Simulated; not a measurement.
**Ra: what the sphere radii change**

How much do the results for Ra depend on the sphere radii?

Method: DFT, PBE, all-electron LAPW, scalar-relativistic.

1 further run of the same task is left out (it didn't finish).

## 1. The system as given

The structure is cubic, space group Im-3m (No. 229). Conventional cell: a = 5.148 Å, b = 5.148 Å, c = 5.148 Å, α = 90.00°, β = 90.00°, γ = 90.00°. Ra (site symmetry m-3m) is surrounded by 8 Ra at 4.46 Å.

As a file:

```cif
data_structure
_symmetry_space_group_name_H-M 'Im-3m'
_symmetry_Int_Tables_number 229
_cell_length_a 5.1480
_cell_length_b 5.1480
_cell_length_c 5.1480
_cell_angle_alpha 90.000
_cell_angle_beta 90.000
_cell_angle_gamma 90.000
_cell_volume 136.43
loop_
_atom_site_label
_atom_site_type_symbol
_atom_site_symmetry_multiplicity
_atom_site_Wyckoff_symbol
_atom_site_fract_x
_atom_site_fract_y
_atom_site_fract_z
_atom_site_occupancy
Ra1 Ra 2 a 0.00000 0.00000 0.00000 1
```

The file gives the conventional cell by its symmetry; the runs use the cell typed in the input.

The cell comes from a crystallographic database entry that wasn't checked; take it as a given geometry, which may be far from equilibrium.

## 2. With all sphere radii typed as 1.337 Å

input.yaml reads:

```yaml
crystal:
  lattice:
    - [-2.574, 2.574, 2.574]
    - [2.574, -2.574, 2.574]
    - [2.574, 2.574, -2.574]
  atoms:
    - { symbol: Ra, position: [0.0, 0.0, 0.0] }
kpoints:
  mp_grid: { grid: [10, 10, 10] }
scf:
  occupations: { method: fermi_dirac, width: 0.08 }
hamiltonian:
  xc: pbe
  pseudopotentials:
    kind: all_electron
    lapw: { basis_error: 0.0005, muffin_tin_radii: { Ra: 1.337 } }
output:
  forces: true
  stress: true
  eigenvalues: true
```

Output, shortened:

```text
LAPW: plane waves up to 9.018 Å⁻¹, error target 5.0e-4 eV per atom; small_component_spin mean_spin; Ra in spheres of 1.337 Å, 42 of its electrons in bands, Dirac shells []
[...]
Pseudopotentials: kind: all_electron
Pseudopotential: Ra, LAPW, valence charge 42, Koelling and Harmon's equation, gaussian nucleus
Functional definition: PBE
[...]
Crystal: 1 atoms, lattice volume = 68.216 Å³
Basis set: ecut = 309.84153480127804 eV, 887 PW (Γ), exchange–correlation at level 2
Bands: 26, of which v1, the nominal top of the filled ones, is band 21 counted from 1 (20 counted from 0)
Symmetry: 48 space group operations
Space group: Im-3m (ITA 229), of the structure as read, at distance tolerance 4.1e-5 Å
k-points: 47 of 1000
[...]
SCF iter   1: F=—  HF=-679279.430143 eV  |F-HF|=—  |Δ(HF+E_count)|=         —  Δρ=2.34e-3  dr2=6.80e-3  ethr=1.62e-5  ⟨swp⟩=3.1  Hψ=7928  notcnv=0
[...]
SCF iter   8: F=-679279.432367 eV  HF=-679279.432367 eV  |F-HF|=6.40e-9  |Δ(HF+E_count)|=   7.85e-8  Δρ=3.43e-6  dr2=1.04e-8  ethr=3.06e-10  ⟨swp⟩=3.0  Hψ=3801  notcnv=0
[...]
SCF converged after 8 iterations
Free energy (F): -679279.432367 eV
[...]
E sigma→0 (E₀):  -679279.420929 eV
Entropy (-TS):   -0.022875 eV (-22.875 meV/atom)
Fermi energy:    9.022745 eV
[...]
--- Forces (eV/Å), atoms counted from 1 ---
  atom   1  Ra     0.00000000    -0.00000000    -0.00000000
[...]
--- Stress (GPa, compression-positive) ---
        0.318567      -0.000000      -0.000000
       -0.000000       0.318567      -0.000000
       -0.000000      -0.000000       0.318567
  P = ⅓ Tr σ = 0.3186 GPa (3.186 kbar)
--- Band table (eV; the first three rows and the last of 47) ---
[...]
```

It took 19 s on 1 thread, shared host.

Read from it: pressure 0.32 GPa; no gap.

## 3. With all sphere radii typed as 1.605 Å

input.yaml: that of step 2 with these lines changed.

```diff
@@ -15,3 +15,3 @@
     kind: all_electron
-    lapw: { basis_error: 0.0005, muffin_tin_radii: { Ra: 1.337 } }
+    lapw: { basis_error: 0.0005, muffin_tin_radii: { Ra: 1.605 } }
 output:
```

Output, shortened:

```text
LAPW: plane waves up to 6.950 Å⁻¹, error target 5.0e-4 eV per atom; small_component_spin mean_spin; Ra in spheres of 1.605 Å, 28 of its electrons in bands, Dirac shells []
[...]
Pseudopotentials: kind: all_electron
Pseudopotential: Ra, LAPW, valence charge 28, Koelling and Harmon's equation, gaussian nucleus
Functional definition: PBE
[...]
Crystal: 1 atoms, lattice volume = 68.216 Å³
Basis set: ecut = 184.03774106931118 eV, 381 PW (Γ), exchange–correlation at level 2
Bands: 18, of which v1, the nominal top of the filled ones, is band 14 counted from 1 (13 counted from 0)
Symmetry: 48 space group operations
Space group: Im-3m (ITA 229), of the structure as read, at distance tolerance 4.1e-5 Å
k-points: 47 of 1000
[...]
SCF iter   1: F=—  HF=-679279.430143 eV  |F-HF|=—  |Δ(HF+E_count)|=         —  Δρ=2.29e-3  dr2=6.60e-3  ethr=2.39e-5  ⟨swp⟩=3.5  Hψ=5955  notcnv=0
[...]
SCF iter   8: F=-679279.432395 eV  HF=-679279.432395 eV  |F-HF|=1.18e-8  |Δ(HF+E_count)|=   8.89e-8  Δρ=3.28e-6  dr2=7.33e-9  ethr=6.20e-10  ⟨swp⟩=3.0  Hψ=2743  notcnv=0
[...]
SCF converged after 8 iterations
Free energy (F): -679279.432395 eV
[...]
E sigma→0 (E₀):  -679279.420958 eV
Entropy (-TS):   -0.022875 eV (-22.875 meV/atom)
Fermi energy:    9.022755 eV
[...]
--- Forces (eV/Å), atoms counted from 1 ---
  atom   1  Ra    -0.00000000     0.00000000    -0.00000000
[...]
--- Stress (GPa, compression-positive) ---
        0.318709      -0.000000      -0.000000
       -0.000000       0.318709       0.000000
       -0.000000       0.000000       0.318709
  P = ⅓ Tr σ = 0.3187 GPa (3.187 kbar)
--- Band table (eV; the first three rows and the last of 47) ---
  k-point 0: bands = ["-228.7823", "-146.3004", "-146.3004", "-146.3004", "-56.0434", "-56.0434", "-56.0434", "-56.0389", "-56.0389", "-21.8155", "-3.3182", "-3.3182", "-3.3182", "5.8520", "11.1380", "11.1380", "11.1380", "12.6555"]
[...]
```

Wall time 7.9 s (1 thread, shared host).

In short: pressure 0.32 GPa; no gap.

## 4. With all sphere radii typed as 1.872 Å

input.yaml: that of step 3 with these lines changed.

```diff
@@ -15,3 +15,3 @@
     kind: all_electron
-    lapw: { basis_error: 0.0005, muffin_tin_radii: { Ra: 1.605 } }
+    lapw: { basis_error: 0.0005, muffin_tin_radii: { Ra: 1.872 } }
 output:
```

Output, shortened:

```text
LAPW: plane waves up to 5.617 Å⁻¹, error target 5.0e-4 eV per atom; small_component_spin mean_spin; Ra in spheres of 1.872 Å, 26 of its electrons in bands, Dirac shells []
[...]
Pseudopotentials: kind: all_electron
Pseudopotential: Ra, LAPW, valence charge 26, Koelling and Harmon's equation, gaussian nucleus
Functional definition: PBE
[...]
Crystal: 1 atoms, lattice volume = 68.216 Å³
Basis set: ecut = 120.18821836677517 eV, 201 PW (Γ), exchange–correlation at level 2
Bands: 17, of which v1, the nominal top of the filled ones, is band 13 counted from 1 (12 counted from 0)
Symmetry: 48 space group operations
Space group: Im-3m (ITA 229), of the structure as read, at distance tolerance 4.1e-5 Å
k-points: 47 of 1000
[...]
SCF iter   1: F=—  HF=-679279.430148 eV  |F-HF|=—  |Δ(HF+E_count)|=         —  Δρ=2.25e-3  dr2=6.86e-3  ethr=2.70e-5  ⟨swp⟩=3.9  Hψ=5697  notcnv=0
[...]
SCF iter   8: F=-679279.432384 eV  HF=-679279.432384 eV  |F-HF|=9.43e-9  |Δ(HF+E_count)|=   7.38e-8  Δρ=3.05e-6  dr2=5.79e-9  ethr=4.27e-10  ⟨swp⟩=3.0  Hψ=2696  notcnv=0
[...]
SCF converged after 8 iterations
Free energy (F): -679279.432384 eV
[...]
E sigma→0 (E₀):  -679279.420946 eV
Entropy (-TS):   -0.022875 eV (-22.875 meV/atom)
Fermi energy:    9.022730 eV
[...]
--- Forces (eV/Å), atoms counted from 1 ---
  atom   1  Ra    -0.00000000     0.00000000    -0.00000000
[...]
--- Stress (GPa, compression-positive) ---
        0.318391      -0.000000      -0.000000
       -0.000000       0.318391       0.000000
       -0.000000       0.000000       0.318391
  P = ⅓ Tr σ = 0.3184 GPa (3.184 kbar)
--- Band table (eV; the first three rows and the last of 47) ---
  k-point 0: bands = ["-146.3005", "-146.3005", "-146.3005", "-56.0435", "-56.0435", "-56.0435", "-56.0390", "-56.0390", "-21.8156", "-3.3182", "-3.3182", "-3.3182", "5.8520", "11.1379", "11.1379", "11.1379", "12.6555"]
[...]
```

Run time: 5 s. Hardware: 1 thread, shared host.

In short: pressure 0.32 GPa; no gap.

## 5. The sweep in one table

| sphere radius (Å) | energy from the first row (meV/atom) | pressure (GPa) | SCF cycles, all passes | time |
| --- | --- | --- | --- | --- |
| all sphere radii typed as 1.337 Å | 0.00 | 0.32 | 8 | 19 s |
| all sphere radii typed as 1.605 Å | -0.03 | 0.32 | 8 | 7.9 s |
| all sphere radii typed as 1.872 Å | -0.02 | 0.32 | 8 | 5 s |

Energies are those extrapolated to zero smearing.

## 6. What came out

| quantity | value |
| --- | --- |
| largest change of energy from «all sphere radii typed as 1.337 Å» (zero smearing) | 0.0 meV/atom (all sphere radii typed as 1.605 Å) |
| pressure, in all runs (LAPW) | 0.32 GPa |

Across the runs the energy spans 0.0 meV/atom. A complete basis would give the same answer for any radius, so the spread shows part of the basis error. The pressure spans under 0.01 GPa (LAPW). Spin-orbit coupling is left out, though the cell holds Ra; in elements this heavy it can shift bands and gaps by tenths of an eV.
